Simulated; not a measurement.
# CaPd: single points about a listed cell

Aim: see how energy, forces, stress and gap of CaPd answer to moves of single atoms, random distortions, further strains and shifts. Nothing is relaxed unless a step says so.

Method: DFT PBEsol, scalar-relativistic, plane waves, PAW.

## Step 1: The structure to begin with

The structure is cubic, space group Pm-3m (No. 221). Conventional cell: a = 3.506 Å, b = 3.506 Å, c = 3.506 Å, α = 90.00°, β = 90.00°, γ = 90.00°. Ca (site symmetry m-3m) has 8 Pd at 3.04 Å as nearest neighbours. Pd (site symmetry m-3m) has 8 Ca at 3.04 Å as nearest neighbours.

Coordinates:

```cif
data_structure
_symmetry_space_group_name_H-M 'Pm-3m'
_symmetry_Int_Tables_number 221
_cell_length_a 3.5057
_cell_length_b 3.5057
_cell_length_c 3.5057
_cell_angle_alpha 90.000
_cell_angle_beta 90.000
_cell_angle_gamma 90.000
_cell_volume 43.08
loop_
_atom_site_label
_atom_site_type_symbol
_atom_site_symmetry_multiplicity
_atom_site_Wyckoff_symbol
_atom_site_fract_x
_atom_site_fract_y
_atom_site_fract_z
_atom_site_occupancy
Ca1 Ca 1 a 0.00000 0.00000 0.00000 1
Pd1 Pd 1 b 0.50000 0.50000 0.50000 1
```

The structure comes from the Materials Project (structure only).

## Step 2: A distortion that keeps the symmetry

Against the listed cell: strain xx, yy, zz, yz, xz, xy = +0.7, +0.7, +0.7, +0.0, +0.0, +0.0 %.

File input.yaml:

```yaml
crystal:
  lattice:
    - [3.5316626094, 0.0, 0.0]
    - [0.0, 3.5316626094, 0.0]
    - [0.0, 0.0, 3.5316626094]
  atoms:
    - { symbol: Ca, position: [0.0, 0.0, 0.0] }
    - { symbol: Pd, position: [0.5, 0.5, 0.5] }
basis:
  ecutwfc: 420
kpoints:
  mp_grid: { grid: [12, 12, 12] }
hamiltonian:
  xc: pbesol
scf:
  occupations: { method: gaussian, width: 0.1 }
output:
  forces: true
  stress: true
  eigenvalues: true
```

On the command line:

```sh
$ dft run input.yaml --threads 1 --pin off --max-ram 1331MiB --backend cpu --events-out ev --progress --plain --runs-dir out
```

Standard output (excerpt; [...] marks lines left out):

```text
Warning: RAYON_NUM_THREADS=1 ignored (pool sized by the plan → 1); use --threads N
[...]
Pseudopotentials: kind: paw
Pseudopotential: Ca, paw, valence charge 10, recommended cutoff 420 eV (normal), Ca.paw
Pseudopotential: Pd, paw, valence charge 18, recommended cutoff 420 eV (normal), Pd.paw
Functional definition: PBEsol
[...]
Crystal: 2 atoms, lattice volume = 44.049 Å³
Basis set: ecut = 420 eV, 847 PW (Γ), exchange–correlation on 48×48×48 points (8 copies of the dense FFT grid, shifted against one another)
Bands: 18, of which v1, the nominal top of the filled ones, is band 14 counted from 1 (13 counted from 0)
Symmetry: 48 space group operations
Space group: Pm-3m (ITA 221), of the structure as read, at distance tolerance 3.5e-5 Å
k-points: 84 of 1728
[...]
SCF iter   1: F=—  HF=-8701.602995 eV  |F-HF|=—  |Δ(HF+E_count)|=         —  Δρ=8.42e-3  dr2=3.69e-2  ethr=1.77e-3  ⟨swp⟩=6.0  Hψ=8005  notcnv=0
[...]
SCF iter   7: F=-8701.592594 eV  HF=-8701.592594 eV  |F-HF|=2.56e-8  |Δ(HF+E_count)|=   3.05e-7  Δρ=5.66e-6  dr2=3.27e-8  ethr=3.57e-10  ⟨swp⟩=3.3  Hψ=5354  notcnv=0
[...]
SCF converged after 7 iterations
Free energy (F): -8701.592594 eV
[...]
E sigma→0 (E₀):  -8701.590495 eV
Entropy (-TS):   -0.004199 eV (-2.099 meV/atom)
Fermi energy:    11.254513 eV
[...]
--- Forces (eV/Å), atoms counted from 1 ---
  atom   1  Ca    -0.00000000     0.00000000    -0.00000000
  atom   2  Pd     0.00000000    -0.00000000    -0.00000000
[...]
--- Stress (GPa, compression-positive) ---
       -3.069388      -0.000000       0.000000
       -0.000000      -3.069388       0.000000
       -0.000000       0.000000      -3.069388
  P = ⅓ Tr σ = -3.0694 GPa (-30.694 kbar)
--- Band table (eV; the first three rows and the last of 84) ---
  k-point 0: bands = ["-72.5301", "-38.2921", "-38.2921", "-38.2921", "-29.0394", "-10.0596", "-10.0596", "-10.0596", "6.1257", "8.0559", "8.0559", "9.3575", "9.3575", "9.3575", "14.2827", "14.2827", "17.0107", "17.0107"]
[...]
```

Run time: 2.7 s. Hardware: 1 thread of an Arm CPU, shared host; peak memory 0.33 GiB.

## Step 3: Changing settings: ecutwfc 200 eV, mp_grid.shift [0.5, 0.5, 0.5]

Changes to input.yaml since step 2:

```diff
@@ -9,5 +9,5 @@
 basis:
-  ecutwfc: 420
+  ecutwfc: "200 eV"
 kpoints:
-  mp_grid: { grid: [12, 12, 12] }
+  mp_grid: { grid: [12, 12, 12], shift: [0.5, 0.5, 0.5] }
 hamiltonian:
@@ -18,3 +18,3 @@
   forces: true
+  eigenvalues: true
   stress: true
-  eigenvalues: true
```

On the command line:

```sh
$ dft run input.yaml --threads 1 --pin off --max-ram 1331MiB --backend cpu --events-out ev --progress --plain --runs-dir out
```

Standard output (excerpt; [...] marks lines left out):

```text
Warning: basis.ecutwfc = 200 eV is below the records' recommended 420 eV, and the density's cutoff is lower with it unless basis.ecutrho_ratio is high enough to keep the records' density cutoff: compare with a run at a higher cutoff
Warning: RAYON_NUM_THREADS=1 ignored (pool sized by the plan → 1); use --threads N
[...]
[... 4 set-up lines as earlier in the session ...]
[...]
Crystal: 2 atoms, lattice volume = 44.049 Å³
Basis set: ecut = 200 eV, 257 PW (Γ), exchange–correlation on 36×36×36 points (8 copies of the dense FFT grid, shifted against one another)
Bands: 18, of which v1, the nominal top of the filled ones, is band 14 counted from 1 (13 counted from 0)
[... 2 set-up lines as earlier in the session ...]
k-points: 56 of 1728
[...]
the search or the solves at the SCF's close seem to have found levels that the self-consistency loop had missed (the run counts 1). By its estimate they hold under 1e-12 electrons; where the run keeps them, the occupations were computed again with them
[...]
SCF converged after 7 iterations
Free energy (F): -8688.762106 eV
[...]
E sigma→0 (E₀):  -8688.759683 eV
Entropy (-TS):   -0.004846 eV (-2.423 meV/atom)
Fermi energy:    11.369337 eV
[...]
--- Forces (eV/Å), atoms counted from 1 ---
  atom   1  Ca    -0.00000000     0.00000000     0.00000000
  atom   2  Pd     0.00000000     0.00000000     0.00000000
[...]
--- Stress (GPa, compression-positive) ---
       -1.350376       0.000000       0.000000
        0.000000      -1.350376       0.000000
        0.000000       0.000000      -1.350376
  P = ⅓ Tr σ = -1.3504 GPa (-13.504 kbar)
--- Band table (eV; the first three rows and the last of 56) ---
  k-point 0: bands = ["-75.1883", "-39.8115", "-39.7343", "-39.7343", "-29.3701", "-10.2679", "-10.2442", "-10.2442", "6.3321", "8.5357", "8.5357", "9.3129", "9.4615", "9.4615", "14.7148", "14.7148", "17.3380", "18.0806"]
[...]
```

Run time: 1.4 s. Hardware: 1 thread of an Arm CPU, shared host; peak memory 0.26 GiB.

| run | ending | energy change | pressure (GPa) | gap (eV) | force (eV/Å) | cycles | time |
| --- | --- | --- | --- | --- | --- | --- | --- |
| step 2 | converged | 0 | -3.1 | 0.00 | 0.00 | 7 | 2.7 s |
| variant | converged | +6.42 eV/atom | -1.4 | 0.00 | 0.00 | 7 | 1.4 s |

Changing the cutoff and k-point mesh moves the energy by +6.42 eV/atom, and the pressure goes from -3.1 to -1.4 GPa. More than one kind of setting changed, and this run alone doesn't tell their shares apart. The log warns that the cutoff is under what these potentials recommend, so the shift holds truncation error. Cost: 1.4 s against 2.7 s. These settings are too coarse to quote as the system's properties.

## Step 4: Random moves and strain, cell strained

What differs from the listed cell: strain xx, yy, zz, yz, xz, xy = -5.8, -1.3, -1.2, -0.6, +1.1, +2.3 %; atoms moved by 0.10 Å root mean square, at most 0.10 Å.

File input.yaml:

```yaml
crystal:
  lattice:
    - [3.303126973, 0.0789830939, 0.0380717443]
    - [0.0789830939, 3.459340318, -0.0196318387]
    - [0.0380717443, -0.0196318387, 3.462460378]
  atoms:
    - { symbol: Ca, position: [0.0167813115, -0.0224492472, -0.0053085196] }
    - { symbol: Pd, position: [0.4832186885, 0.5224492472, 0.5053085196] }
basis:
  ecutwfc: 420
kpoints:
  mp_grid: { grid: [12, 10, 10] }
hamiltonian:
  xc: pbesol
scf:
  occupations: { method: gaussian, width: 0.1 }
output:
  forces: true
  stress: true
  eigenvalues: true
```

On the command line:

```sh
$ dft run input.yaml --threads 1 --pin off --max-ram 1331MiB --backend cpu --events-out ev --progress --plain --runs-dir out
```

Standard output (excerpt; [...] marks lines left out):

```text
Warning: RAYON_NUM_THREADS=1 ignored (pool sized by the plan → 1); use --threads N
[...]
[... 4 set-up lines as earlier in the session ...]
[...]
Crystal: 2 atoms, lattice volume = 39.536 Å³
Basis set: ecut = 420 eV, 763 PW (Γ), exchange–correlation on 48×48×48 points (8 copies of the dense FFT grid, shifted against one another)
Bands: 18, of which v1, the nominal top of the filled ones, is band 14 counted from 1 (13 counted from 0)
Symmetry: 1 space group operations
Space group: P1 (ITA 1), of the structure as read, at distance tolerance 3.4e-5 Å
k-points: 604 of 1200 (time reversal used)
[...]
SCF iter   1: F=—  HF=-8701.515868 eV  |F-HF|=—  |Δ(HF+E_count)|=         —  Δρ=9.19e-3  dr2=3.86e-2  ethr=1.77e-3  ⟨swp⟩=6.3  Hψ=60255  notcnv=0
[...]
SCF iter   7: F=-8701.504619 eV  HF=-8701.504619 eV  |F-HF|=4.01e-9  |Δ(HF+E_count)|=   3.89e-8  Δρ=3.90e-6  dr2=9.84e-9  ethr=3.57e-10  ⟨swp⟩=4.1  Hψ=36182  notcnv=0
[...]
SCF converged after 7 iterations
Free energy (F): -8701.504619 eV
[...]
E sigma→0 (E₀):  -8701.502286 eV
Entropy (-TS):   -0.004665 eV (-2.333 meV/atom)
Fermi energy:    12.980283 eV
[...]
--- Forces (eV/Å), atoms counted from 1 ---
  atom   1  Ca    -0.43185283     0.59858198     0.18414321
  atom   2  Pd     0.43183456    -0.59856694    -0.18414645
[...]
--- Stress (GPa, compression-positive) ---
        4.940569      -2.114140      -1.036884
       -2.114140       4.119025       0.821212
       -1.036884       0.821212       4.756904
  P = ⅓ Tr σ = 4.6055 GPa (46.055 kbar)
--- Band table (eV; the first three rows and the last of 604) ---
  k-point 0: bands = ["-71.1465", "-36.9368", "-36.9124", "-36.8810", "-27.1043", "-8.1395", "-8.1193", "-8.0913", "7.4702", "9.1690", "9.2302", "10.5826", "10.8362", "10.8496", "15.8745", "16.1412", "18.9700", "19.0839"]
[...]
```

Wall time 30 s (1 thread of an Arm CPU, shared host); peak memory 0.66 GiB.

## Step 5: Random moves and strain, cell strained

Against the listed cell: strain xx, yy, zz, yz, xz, xy = -0.7, -1.5, -0.7, +0.3, +0.3, -0.1 %; atoms moved by 0.15 Å root mean square, at most 0.15 Å.

File input.yaml:

```yaml
crystal:
  lattice:
    - [3.4807249994, -0.0017878996, 0.0107975113]
    - [-0.0017878996, 3.4546777563, 0.0121296718]
    - [0.0107975113, 0.0121296718, 3.4812157953]
  atoms:
    - { symbol: Ca, position: [0.0378813219, 0.0198249388, -0.0016202252] }
    - { symbol: Pd, position: [0.4621186781, 0.4801750612, 0.5016202252] }
basis:
  ecutwfc: 420
kpoints:
  mp_grid: { grid: [10, 10, 10] }
hamiltonian:
  xc: pbesol
scf:
  occupations: { method: gaussian, width: 0.1 }
output:
  forces: true
  stress: true
  eigenvalues: true
  populations: true
```

On the command line:

```sh
$ dft run input.yaml --threads 1 --pin off --max-ram 1331MiB --backend cpu --events-out ev --progress --plain --runs-dir out
```

Standard output (excerpt; [...] marks lines left out):

```text
Warning: RAYON_NUM_THREADS=1 ignored (pool sized by the plan → 1); use --threads N
[...]
[... 4 set-up lines as earlier in the session ...]
[...]
Crystal: 2 atoms, lattice volume = 41.860 Å³
Basis set: ecut = 420 eV, 803 PW (Γ), exchange–correlation on 48×48×48 points (8 copies of the dense FFT grid, shifted against one another)
Bands: 18, of which v1, the nominal top of the filled ones, is band 14 counted from 1 (13 counted from 0)
[... 1 set-up line as earlier in the session ...]
Space group: P1 (ITA 1), of the structure as read, at distance tolerance 3.5e-5 Å
k-points: 504 of 1000 (time reversal used)
[...]
SCF converged after 8 iterations
Free energy (F): -8701.491924 eV
[...]
E sigma→0 (E₀):  -8701.489646 eV
Entropy (-TS):   -0.004557 eV (-2.278 meV/atom)
Fermi energy:    11.992946 eV
[...]
--- Forces (eV/Å), atoms counted from 1 ---
  atom   1  Ca    -0.73698976    -0.41636731     0.05763971
  atom   2  Pd     0.73699757     0.41634556    -0.05766571
[...]
--- Stress (GPa, compression-positive) ---
        0.357118       0.902690      -0.279217
        0.902690       1.660752      -0.291036
       -0.279217      -0.291036       1.920451
  P = ⅓ Tr σ = 1.3128 GPa (13.128 kbar)
--- Band table (eV; the first three rows and the last of 504) ---
  k-point 0: bands = ["-71.9087", "-37.6893", "-37.6771", "-37.6581", "-28.1161", "-9.1537", "-9.1389", "-9.1349", "6.7558", "8.5059", "8.6192", "9.9018", "9.9967", "10.0264", "14.8002", "15.1315", "17.8624", "17.8785"]
[...]
--- Löwdin populations: 2 sites ---
  site symbol       q [e]
     0     Ca      9.2665
     1     Pd     17.7249
  spilling = 0.036021 (of n_electrons = 28.000000)
```

It took 35 s on 1 thread of an Arm CPU, shared host; peak memory 0.6 GiB.

Per atom:

| atom | Löwdin electrons |
| --- | --- |
| Ca1 | 9.27 |
| Pd2 | 17.72 |

The Löwdin counts miss 1.01 of the 28 electrons, which the atomic orbitals do not span, so they are no charges.

Sizes of the forces (eV/Å): Ca1 0.85, Pd2 0.85.

## Step 6: One atom moved

Against the listed cell: atom 2 (Pd) moved by 0.38 Å.

File input.yaml:

```yaml
crystal:
  lattice:
    - [3.50568548, 0.0, 0.0]
    - [0.0, 3.50568548, 0.0]
    - [0.0, 0.0, 3.50568548]
  atoms:
    - { symbol: Ca, position: [0.0, 0.0, 0.0] }
    - { symbol: Pd, position: [0.5, 0.5, 0.6069690941] }
basis:
  ecutwfc: 420
kpoints:
  mp_grid: { grid: [10, 10, 10] }
hamiltonian:
  xc: pbesol
scf:
  occupations: { method: gaussian, width: 0.1 }
output:
  forces: true
  stress: true
  eigenvalues: true
```

On the command line:

```sh
$ dft run input.yaml --threads 1 --pin off --max-ram 1331MiB --backend cpu --events-out ev --progress --plain --runs-dir out
```

Standard output (excerpt; [...] marks lines left out):

```text
Warning: RAYON_NUM_THREADS=1 ignored (pool sized by the plan → 1); use --threads N
[...]
[... 4 set-up lines as earlier in the session ...]
[...]
Crystal: 2 atoms, lattice volume = 43.084 Å³
Basis set: ecut = 420 eV, 847 PW (Γ), exchange–correlation on 48×48×48 points (8 copies of the dense FFT grid, shifted against one another)
Bands: 18, of which v1, the nominal top of the filled ones, is band 14 counted from 1 (13 counted from 0)
Symmetry: 8 space group operations
Space group: P4mm (ITA 99), of the structure as read, at distance tolerance 3.5e-5 Å
k-points: 126 of 1000 (time reversal used)
[...]
SCF iter   1: F=—  HF=-8701.447314 eV  |F-HF|=—  |Δ(HF+E_count)|=         —  Δρ=7.29e-3  dr2=2.59e-2  ethr=1.77e-3  ⟨swp⟩=6.0  Hψ=12238  notcnv=0
[...]
SCF iter   7: F=-8701.438963 eV  HF=-8701.438963 eV  |F-HF|=3.29e-8  |Δ(HF+E_count)|=   1.16e-8  Δρ=8.43e-6  dr2=4.54e-8  ethr=3.57e-10  ⟨swp⟩=4.2  Hψ=7928  notcnv=0
[...]
SCF converged after 7 iterations
Free energy (F): -8701.438963 eV
[...]
E sigma→0 (E₀):  -8701.437032 eV
Entropy (-TS):   -0.003861 eV (-1.931 meV/atom)
Fermi energy:    11.568420 eV
[...]
--- Forces (eV/Å), atoms counted from 1 ---
  atom   1  Ca    -0.00000000     0.00000000     0.89385167
  atom   2  Pd    -0.00000000     0.00000000    -0.89372335
[...]
--- Stress (GPa, compression-positive) ---
        0.978551       0.000000       0.000000
        0.000000       0.978551       0.000000
        0.000000       0.000000      -1.463185
  P = ⅓ Tr σ = 0.1646 GPa (1.646 kbar)
--- Band table (eV; the first three rows and the last of 126) ---
  k-point 0: bands = ["-72.2975", "-38.0784", "-38.0784", "-38.0384", "-28.6033", "-9.6497", "-9.6300", "-9.6300", "6.4205", "8.1184", "8.3554", "9.4544", "9.6359", "9.6359", "14.1142", "14.7908", "17.2616", "17.2616"]
[...]
```

Wall time 6.9 s (1 thread of an Arm CPU, shared host); peak memory 0.37 GiB.

## Step 7: A change within a subgroup

Against the listed cell: strain xx, yy, zz, yz, xz, xy = -3.2, -3.2, -3.2, -1.0, +1.0, +1.0 %.

File input.yaml:

```yaml
crystal:
  lattice:
    - [3.3926621801, 0.0350568548, 0.0350568548]
    - [0.0350568548, 3.3926621801, -0.0350568548]
    - [0.0350568548, -0.0350568548, 3.3926621801]
  atoms:
    - { symbol: Ca, position: [0.0, 0.0, 0.0] }
    - { symbol: Pd, position: [0.5, 0.5, 0.5] }
basis:
  ecutwfc: 420
kpoints:
  mp_grid: { grid: [12, 12, 12] }
hamiltonian:
  xc: pbesol
scf:
  occupations: { method: gaussian, width: 0.1 }
output:
  forces: true
  stress: true
  eigenvalues: true
```

On the command line:

```sh
$ dft run input.yaml --threads 1 --pin off --max-ram 1331MiB --backend cpu --events-out ev --progress --plain --runs-dir out
```

Standard output (excerpt; [...] marks lines left out):

```text
Warning: RAYON_NUM_THREADS=1 ignored (pool sized by the plan → 1); use --threads N
[...]
[... 4 set-up lines as earlier in the session ...]
[...]
Crystal: 2 atoms, lattice volume = 39.037 Å³
Basis set: ecut = 420 eV, 745 PW (Γ), exchange–correlation on 48×48×48 points (8 copies of the dense FFT grid, shifted against one another)
Bands: 18, of which v1, the nominal top of the filled ones, is band 14 counted from 1 (13 counted from 0)
Symmetry: 12 space group operations
Space group: R-3m (ITA 166), of the structure as read, at distance tolerance 3.4e-5 Å
k-points: 189 of 1728
[...]
SCF iter   1: F=—  HF=-8701.581806 eV  |F-HF|=—  |Δ(HF+E_count)|=         —  Δρ=9.01e-3  dr2=3.66e-2  ethr=1.77e-3  ⟨swp⟩=6.2  Hψ=18707  notcnv=0
[...]
SCF iter   7: F=-8701.570842 eV  HF=-8701.570842 eV  |F-HF|=8.89e-10  |Δ(HF+E_count)|=   1.25e-8  Δρ=1.26e-6  dr2=1.07e-9  ethr=3.03e-10  ⟨swp⟩=2.7  Hψ=10836  notcnv=0
[...]
SCF converged after 7 iterations
Free energy (F): -8701.570842 eV
[...]
E sigma→0 (E₀):  -8701.568546 eV
Entropy (-TS):   -0.004593 eV (-2.296 meV/atom)
Fermi energy:    13.133583 eV
[...]
--- Forces (eV/Å), atoms counted from 1 ---
  atom   1  Ca     0.00000000    -0.00000000    -0.00000000
  atom   2  Pd     0.00000000     0.00000000     0.00000000
[...]
--- Stress (GPa, compression-positive) ---
        4.965087      -0.848650      -0.848650
       -0.848650       4.965087       0.848650
       -0.848650       0.848650       4.965087
  P = ⅓ Tr σ = 4.9651 GPa (49.651 kbar)
--- Band table (eV; the first three rows and the last of 189) ---
  k-point 0: bands = ["-70.9418", "-36.7203", "-36.6960", "-36.6960", "-26.8792", "-7.8973", "-7.8802", "-7.8802", "7.6237", "9.3693", "9.3693", "10.8858", "11.0038", "11.0038", "16.3130", "16.3130", "19.3367", "19.3367"]
[...]
```

Wall time 6.4 s (1 thread of an Arm CPU, shared host); peak memory 0.38 GiB.

## Step 8: The same system, input altered

Changes to input.yaml since step 7:

```diff
@@ -13,8 +13,9 @@
 hamiltonian:
-  xc: pbesol
+  XC: pbesol
 scf:
   occupations: { method: gaussian, width: 0.1 }
+  max_iter: 75
 output:
   forces: true
+  eigenvalues: true
   stress: true
-  eigenvalues: true
```

On the command line:

```sh
$ dft run input.yaml --threads 1 --pin off --max-ram 1331MiB --backend cpu --events-out ev --progress --plain --runs-dir out
```

Standard output:

```text
Error: YAML parse error: error: line 14 column 3: unknown field `XC`, expected one of xc, dispersion, noncollinear_xc, pseudopotentials, hubbard, deformation_potential_offset, integrals
  --> <input>:14:3
   |
12 |   mp_grid: { grid: [12, 12, 12] }
13 | hamiltonian:
14 |   XC: pbesol
   |   ^ unknown field `XC`, expected one of xc, dispersion, noncollinear_xc, pseudopotentials, hubbard, deformation_potential_offset, integrals
15 | scf:
16 |   occupations: { method: gaussian, width: 0.1 }
   |
```

Wall time 0.01 s (1 thread, shared host); peak memory 0.05 GiB.

## Step 9: Reading the log

The run ended at the input check. The line that matters: «line 14 column 3: unknown field `XC`, expected one of xc, dispersion, noncollinear_xc, pseudopotentials, hubbard, deformation_potential_offset, ...»

The suspect setting: hamiltonian.XC is pbesol. A key is misspelt, and the program accepts no key that it doesn't know.

The cure: write the keyword in its listed form.

## Step 10: Summary of results

| step | case | energy (meV/atom) | pressure (GPa) | largest force (eV/Å) | gap on the mesh (eV) |
| --- | --- | --- | --- | --- | --- |
| 2 | a distortion that keeps the symmetry | +0.0 | -3.1 | 0.00 | 0.00 |
| 4 | random moves and strain, cell strained | +44.1* | 4.6 | 0.76 | 0.00 |
| 5 | random moves and strain, cell strained | +50.4* | 1.3 | 0.85 | 0.00 |
| 6 | one atom moved | +76.7* | 0.2 | 0.89 | 0.00 |
| 7 | a change within a subgroup | +11.0 | 5.0 | 0.00 | 0.00 |

Energies are counted from step 2, with the smearing taken to zero; a star marks another k mesh, which can shift energies by itself, so starred rows don't rank against the others. A gap of 0.00 means none on the mesh at this level.

In words: Among the distorted cells of the listed formula and level the largest force, 0.89 eV/Å, comes in step 6, shared by 2 atoms. The pressure is 5.0 GPa in the smallest cell and -3.1 GPa in the largest; between them shape and moved atoms count too. The distorted cells of the listed formula and level show no gap on the mesh.
